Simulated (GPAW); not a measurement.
**MoPt3 in GPAW: the effect of strain uniaxial z**

Crystal: MoPt3.

```
CELL_PARAMETERS angstrom
3.97952 0.00000 0.00000
0.00000 3.97952 0.00000
0.00000 0.00000 3.82034
ATOMIC_POSITIONS crystal
Pt 0.00000 0.50000 0.50000
Pt 0.50000 0.00000 0.50000
Pt 0.50000 0.50000 0.00000
Mo 0.00000 0.00000 0.00000
```

The cell comes from a database or a generator and needn't be the stable form of this composition.

Alike in all runs:

* Program: GPAW 26.7.0
* Task: single point
* Functional: PBEsol
* Potentials or basis: PAW data sets generated in the run's folder for this functional
* Cutoff: 600 eV
* Basis: pw
* k mesh: 7 × 7 × 7
* Occupations: fermi-dirac, width 0.05 eV
* Spin: no spin polarisation
* Maxiter: 150

```tsv
strain uniaxial z	pressure (GPa)
-0.04	?
-0.02	-8.0
-0.01	-10.4
0	-12.7
0.01	-14.9
0.02	-16.9
0.04	-20.5
```

Problem. What does the run with strain uniaxial z -0.04 give?

Solution. Pressure -2.5 GPa.

Worked out: A parabola through the other rows of the pressure, of slope -279 GPa per unit of strain uniaxial z there, extrapolates to -2.7 GPa, against the run's -2.5.

Caveats: the density grid can change from cell to cell, which puts small steps into energies and stress.

Run times: 7 timed runs behind this (PBEsol single point; inputs of 4 atoms) took 31 to 63 s of wall time each (median 59 s), on one thread of AMD EPYC 9R45 (Zen 5). The hosts were shared, so the times are rough.
